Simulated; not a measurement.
# AlAsH (quartet): one geometry, many settings at a displaced geometry (v1)

What do other methods and options give for AlAsH (quartet) at this geometry, and how long do they take?

The runs use an electronic-structure code, Gaussian basis; the settings change from run to run.

32 further runs of the same task are left out: 15 for a known fault of the program, 6 that didn't finish, 11 set aside as unsound or not needed.

**1. What is computed**

The geometry is a PBE0/def2-TZVP stationary point (not a proven minimum) with its atoms shifted at random (size 0.040 Å). No spin-orbit coupling is included. The filled d shell of As may be among the frozen orbitals whatever the setting's name suggests; the logs give the count.

3 atoms, charge 0, spin multiplicity 4.

Atoms are counted from 1 here; the program's logs count them from 0.

Bond lengths: Al1–As2 2.505 Å, Al1–H3 1.631 Å. Angles: As2–Al1–H3 112.3°.

**2. MP2 on ROHF/cc-pVDZ**

Input file in.yaml:

```yaml
crystal:
  periodic: [false, false, false]
  atoms:
    - {symbol: Al, position_ang: [0.000145, -0.106152, 1.814374]}
    - {symbol: As, position_ang: [-0.000688, 0.019798, -0.687143]}
    - {symbol: H, position_ang: [0.047276, 1.369992, 2.507311]}
basis:
  gaussian: {orbitals: cc-pVDZ}
magnetization: {spin_polarized: false, initial_magnetization: 3}
correlation: {method: mp2, electrons: outside_noble_gas}
accuracy: high
```

Started as:

```sh
> dft run in.yaml --threads 1 --pin off --events-out ev --progress --plain --max-ram 2393MiB
```

Output:

```text
Functional definition: HF
  name "HF"
  cite "Fock, Z. Phys. 61, 126 (1930) doi:10.1007/BF01340294"
  parent pbe
  exchange = exact_x
  correlation = 0
974 factors; integrals over basis functions are off by at most 4.5e-9 eV
mean field evaluation 1: about -67391.9164 eV, gradient 6.9e0 eV
mean field evaluation 2: about -67391.9207 eV, gradient 6.9e0 eV
mean field evaluation 4: about -67392.6467 eV, gradient 1.1e0 eV
mean field evaluation 8: about -67392.6797 eV, gradient 3.3e-3 eV
mean field evaluation 16: about -67392.6755 eV, gradient 4.7e-1 eV
mean field -67392.67966200 eV, -2476.6352971795 hartree, gradient 5.1e-8 eV, S^2 3.750000; 2 other end points of the search recorded, 0 dependent functions left out
mean field evaluation 32: about -67392.8330 eV, gradient 1.5e-4 eV
19 core orbitals not correlated: weight in the atoms' cores, before any rotation towards them, 1.000 or more for the frozen orbitals, at most 0.000 for the correlated occupied ones
reference -67392.67966200 eV, -2476.6352971795 hartree; 6, 3 occupied and 25, 28 virtual orbitals, 974 factors
second order -3.07095292 eV of doubles, -0.08347243 eV of singles
Total energy: -67395.83408735 eV, -2476.7512201730 hartree
```

It took 1.5 s on 1 thread of Intel Xeon 6975P-C, shared host.

**3. MRCISD+Q(7,5)/6-31G**

Edit in.yaml of step 2 so:

```diff
@@ -7,5 +7,4 @@
 basis:
-  gaussian: {orbitals: cc-pVDZ}
+  gaussian: {orbitals: 6-31G}
 magnetization: {spin_polarized: false, initial_magnetization: 3}
-correlation: {method: mp2, electrons: outside_noble_gas}
-accuracy: high
+correlation: {method: fic_mrcisd_q, electrons: outside_noble_gas, active_space: {window: {electrons: 7, orbitals: 5}}}
```

Same command.

Output:

```text
Functional definition: HF
  name "HF"
  cite "Fock, Z. Phys. 61, 126 (1930) doi:10.1007/BF01340294"
  parent pbe
  exchange = exact_x
  correlation = 0
420 factors; integrals over basis functions are off by at most 4.0e-4 eV
mean field evaluation 1: about -67382.5677 eV, gradient 6.2e0 eV
mean field evaluation 2: about -67382.5875 eV, gradient 6.3e0 eV
mean field evaluation 4: about -67383.2257 eV, gradient 1.3e0 eV
mean field evaluation 8: about -67383.2504 eV, gradient 1.7e-1 eV
mean field evaluation 16: about -67373.3554 eV, gradient 1.5e1 eV
mean field evaluation 32: about -67381.3616 eV, gradient 1.3e0 eV
mean field -67383.25209457 eV, -2476.2888404668 hartree, gradient 9.7e-7 eV, S^2 3.750000; 5 other end points of the search recorded, 0 dependent functions left out
reference -67383.25209457 eV, -2476.2888404668 hartree; 25, 22 occupied and 19, 22 virtual orbitals, 420 factors
state -67383.25377620 eV, -2476.2889022656 hartree
contracted CI cycle   1: correlation 0.00000000 eV, 0.0000000000 hartree, residual 8.91e0 eV
contracted CI cycle   2: correlation -1.75193545 eV, -0.0643824401 hartree, residual 1.79e0 eV
contracted CI cycle   3: correlation -1.84310006 eV, -0.0677326778 hartree, residual 5.11e-1 eV
contracted CI cycle   4: correlation -1.85144875 eV, -0.0680394867 hartree, residual 1.79e-1 eV
contracted CI cycle   5: correlation -1.85250024 eV, -0.0680781281 hartree, residual 6.88e-2 eV
contracted CI cycle   6: correlation -1.85265693 eV, -0.0680838863 hartree, residual 2.78e-2 eV
contracted CI cycle   7: correlation -1.85268241 eV, -0.0680848226 hartree, residual 1.12e-2 eV
contracted CI cycle   8: correlation -1.85268632 eV, -0.0680849664 hartree, residual 4.15e-3 eV
contracted CI cycle   9: correlation -1.85268685 eV, -0.0680849859 hartree, residual 1.49e-3 eV
state -67383.25377620 eV, -2476.2889022656 hartree; corrected -67385.23039573 eV, -2476.3615416935 hartree
Total energy: -67385.23039573 eV, -2476.3615416935 hartree
```

Wall time 1.7 s (1 thread of Intel Xeon 6975P-C, shared host).

From the report: 6 determinants; active occupations 2.00, 2.00, 1.00, 1.00, 1.00.

**4. CCSD(T)/cc-pVDZ**

Input file in.yaml:

```yaml
crystal:
  periodic: [false, false, false]
  atoms:
    - {symbol: Al, position_ang: [0.000145, -0.106152, 1.814374]}
    - {symbol: As, position_ang: [-0.000688, 0.019798, -0.687143]}
    - {symbol: H, position_ang: [0.047276, 1.369992, 2.507311]}
basis:
  gaussian: {orbitals: cc-pVDZ}
magnetization: {spin_polarized: true, initial_magnetization: 3}
hamiltonian: {xc: {name: B3LYP}}
correlation: {method: ccsd_t, electrons: outside_noble_gas}
accuracy: high
output: {forces: true}
```

The command is unchanged.

Output:

```text
Functional definition: B3LYP
  name "B3LYP"
  cite "Stephens, Devlin, Chabalowski & Frisch, J. Phys. Chem. 98, 11623 (1994) doi:10.1021/j100096a001"
  cite "Becke, Phys. Rev. A 38, 3098 (1988) doi:10.1103/PhysRevA.38.3098"
  cite "Lee, Yang & Parr, Phys. Rev. B 37, 785 (1988) doi:10.1103/PhysRevB.37.785"
  cite "Vosko, Wilk & Nusair, Can. J. Phys. 58, 1200 (1980) doi:10.1139/p80-159"
  parameter a0 = 0.2
  parameter ax = 0.72
  parameter ac = 0.81
  exchange = (1 - a0 - ax)*slater_x + ax*b88_x + a0*exact_x
  correlation = (1 - ac)*vwn_rpa_c + ac*lyp_c
974 factors; integrals over basis functions are off by at most 4.5e-9 eV
mean field evaluation 1: about -67452.5990 eV, gradient 6.9e0 eV
mean field evaluation 2: about -67452.6250 eV, gradient 6.8e0 eV
mean field evaluation 4: about -67453.1448 eV, gradient 6.1e-1 eV
mean field evaluation 8: about -67453.1502 eV, gradient 1.7e-2 eV
mean field evaluation 16: about -67453.1502 eV, gradient 6.6e-5 eV
mean field evaluation 32: about -67453.1478 eV, gradient 2.6e-1 eV
mean field -67453.15019732 eV, -2478.8575483642 hartree, gradient 6.9e-8 eV, S^2 3.755429; 2 other end points of the search recorded, 0 dependent functions left out
19 core orbitals not correlated: weight in the atoms' cores, before any rotation towards them, 1.000 or more for the frozen orbitals, at most 0.000 for the correlated occupied ones
reference -67392.36090503 eV, -2476.6235830769 hartree; 6, 3 occupied and 25, 28 virtual orbitals, 974 factors
second order -3.23315243 eV of doubles, -0.18295696 eV of singles
cycle   1  -3.90767633 eV  change   -4.9e-1 eV  update   6.0e-2
cycle   2  -4.07094124 eV  change   -1.6e-1 eV  update   2.1e-2
cycle   3  -4.09459245 eV  change   -2.4e-2 eV  update   8.4e-3
cycle   4  -4.09601055 eV  change   -1.4e-3 eV  update   3.7e-3
cycle   5  -4.09602520 eV  change   -1.5e-5 eV  update   1.7e-3
cycle   6  -4.09606022 eV  change   -3.5e-5 eV  update   7.6e-4
cycle   7  -4.09622965 eV  change   -1.7e-4 eV  update   3.6e-4
cycle   8  -4.09628925 eV  change   -6.0e-5 eV  update   1.4e-4
cycle   9  -4.09626158 eV  change    2.8e-5 eV  update   6.7e-5
cycle  10  -4.09627126 eV  change   -9.7e-6 eV  update   3.7e-5
cycle  11  -4.09627435 eV  change   -3.1e-6 eV  update   2.1e-5
cycle  12  -4.09627443 eV  change   -7.1e-8 eV  update   1.1e-5
cycle  13  -4.09626877 eV  change    5.7e-6 eV  update   5.4e-6
cycle  14  -4.09626809 eV  change    6.8e-7 eV  update   1.8e-6
cycle  15  -4.09626851 eV  change   -4.2e-7 eV  update   7.3e-7
cycle  16  -4.09626881 eV  change   -3.0e-7 eV  update   3.2e-7
cycle  17  -4.09626879 eV  change    1.9e-8 eV  update   1.4e-7
cycle  18  -4.09626877 eV  change    2.0e-8 eV  update   6.5e-8
cycle  19  -4.09626877 eV  change    9.1e-9 eV  update   3.2e-8
cycle  20  -4.09626876 eV  change    9.7e-9 eV  update   2.2e-8
cycle  21  -4.09626873 eV  change    2.5e-8 eV  update   7.1e-8
cycle  22  -4.09626873 eV  change    5.5e-9 eV  update   2.3e-8
cycle  23  -4.09626872 eV  change    1.4e-9 eV  update   6.6e-9
cycle  24  -4.09626872 eV  change  -5.1e-10 eV  update   2.6e-9
cycle  25  -4.09626872 eV  change  -6.4e-11 eV  update   1.0e-9
perturbative correction -0.11151829 eV, -0.0040982216 hartree
the calculation of the forces begins
Total energy: -67396.56869204 eV, -2476.7782163975 hartree
Atom 0 at     0.000145    -0.106152     1.814374 Å, force     0.004575     0.125651     0.356019 eV/Å
Atom 1 at    -0.000688     0.019798    -0.687143 Å, force    -0.000981    -0.010281    -0.349068 eV/Å
Atom 2 at     0.047276     1.369992     2.507311 Å, force    -0.003594    -0.115370    -0.006950 eV/Å
Dipole moment:    -0.003608    -0.119123     0.047392 e Å
```

Run time: 11 s. Hardware: 1 thread of Intel Xeon 6975P-C, shared host.

From the report: ⟨S²⟩ of the determinant 3.755 (pure quartet: 3.75); correlation -4.2078 eV; T1 0.019; largest double amplitude 0.04. The orbitals are Kohn-Sham ones, so correlation energy and T1 don't compare with those on Hartree-Fock orbitals.

**5. HF/def2-SVPD**

Input file in.yaml:

```yaml
crystal:
  periodic: [false, false, false]
  atoms:
    - {symbol: Al, position_ang: [0.000145, -0.106152, 1.814374]}
    - {symbol: As, position_ang: [-0.000688, 0.019798, -0.687143]}
    - {symbol: H, position_ang: [0.047276, 1.369992, 2.507311]}
basis:
  gaussian: {orbitals: def2-SVPD}
magnetization: {spin_polarized: false, initial_magnetization: 3}
hamiltonian: {xc: hf}
accuracy: high
scf: {lower_state_search: full}
output: {orbitals: {seedname: orbitals}}
```

Same command.

Output:

```text
Functional definition: HF
  name "HF"
  cite "Fock, Z. Phys. 61, 126 (1930) doi:10.1007/BF01340294"
  parent pbe
  exchange = exact_x
  correlation = 0
1212 factors; integrals over basis functions are off by at most 4.4e-9 eV
mean field evaluation 1: about -67383.0022 eV, gradient 7.2e0 eV
mean field evaluation 2: about -67383.0153 eV, gradient 7.2e0 eV
mean field evaluation 4: about -67383.8021 eV, gradient 1.6e0 eV
mean field evaluation 8: about -67383.8378 eV, gradient 1.9e-1 eV
mean field evaluation 16: about -67383.8395 eV, gradient 2.0e-8 eV
mean field evaluation 32: about -67382.1708 eV, gradient 3.2e0 eV
mean field evaluation 64: about -67379.8554 eV, gradient 2.0e0 eV
mean field evaluation 96: about -67383.8386 eV, gradient 2.4e-1 eV
mean field evaluation 128: about -67383.8215 eV, gradient 8.9e-1 eV
mean field evaluation 160: about -67383.8181 eV, gradient 1.1e0 eV
mean field -67383.83946021 eV, -2476.3104257558 hartree, gradient 2.1e-8 eV, S^2 3.750000; 7 other end points of the search recorded, 0 dependent functions left out
reference -67383.83946021 eV, -2476.3104257558 hartree; 25, 22 occupied and 45, 48 virtual orbitals, 1212 factors
Total energy: -67383.83946021 eV, -2476.3104257558 hartree
```

Wall time 4.1 s (1 thread of Intel Xeon 6975P-C, shared host).

**6. All runs side by side**

Where basis and cores are those of an earlier UCCSDT(Q)/cc-pVDZ run (-67396.7933 eV), and the state is the same kind, the miss against it is given.

```csv
level,correlated,functions,energy (eV),from UCCSDT(Q) (meV),time
MP2 on ROHF/cc-pVDZ,outside noble gas,50,-67395.8341,959.2,1.5 s
"MRCISD+Q(7,5)/6-31G",outside noble gas,44,-67385.2304,,1.7 s
CCSD(T)/cc-pVDZ (on B3LYP orbitals),outside noble gas,50,-67396.5687,224.6,11 s
HF/def2-SVPD,,70,-67383.8395,,4.1 s
```

**7. Results**

| quantity | value |
| --- | --- |
| runs | 4 |
| quickest | MP2 on ROHF/cc-pVDZ, 1.5 s |
| slowest | CCSD(T)/cc-pVDZ (on B3LYP orbitals), 11 s |

Total energies in different bases, with other cores or another treatment of relativity can't be set against each other. CCSD(T)/cc-pVDZ (on B3LYP orbitals) took 7 times as long as MP2 on ROHF/cc-pVDZ; the jobs differ in more than the method. Among the correlated runs with a miss given, it spans +225 to +959 meV. Cores frozen from Kohn-Sham orbitals shift the total energy.
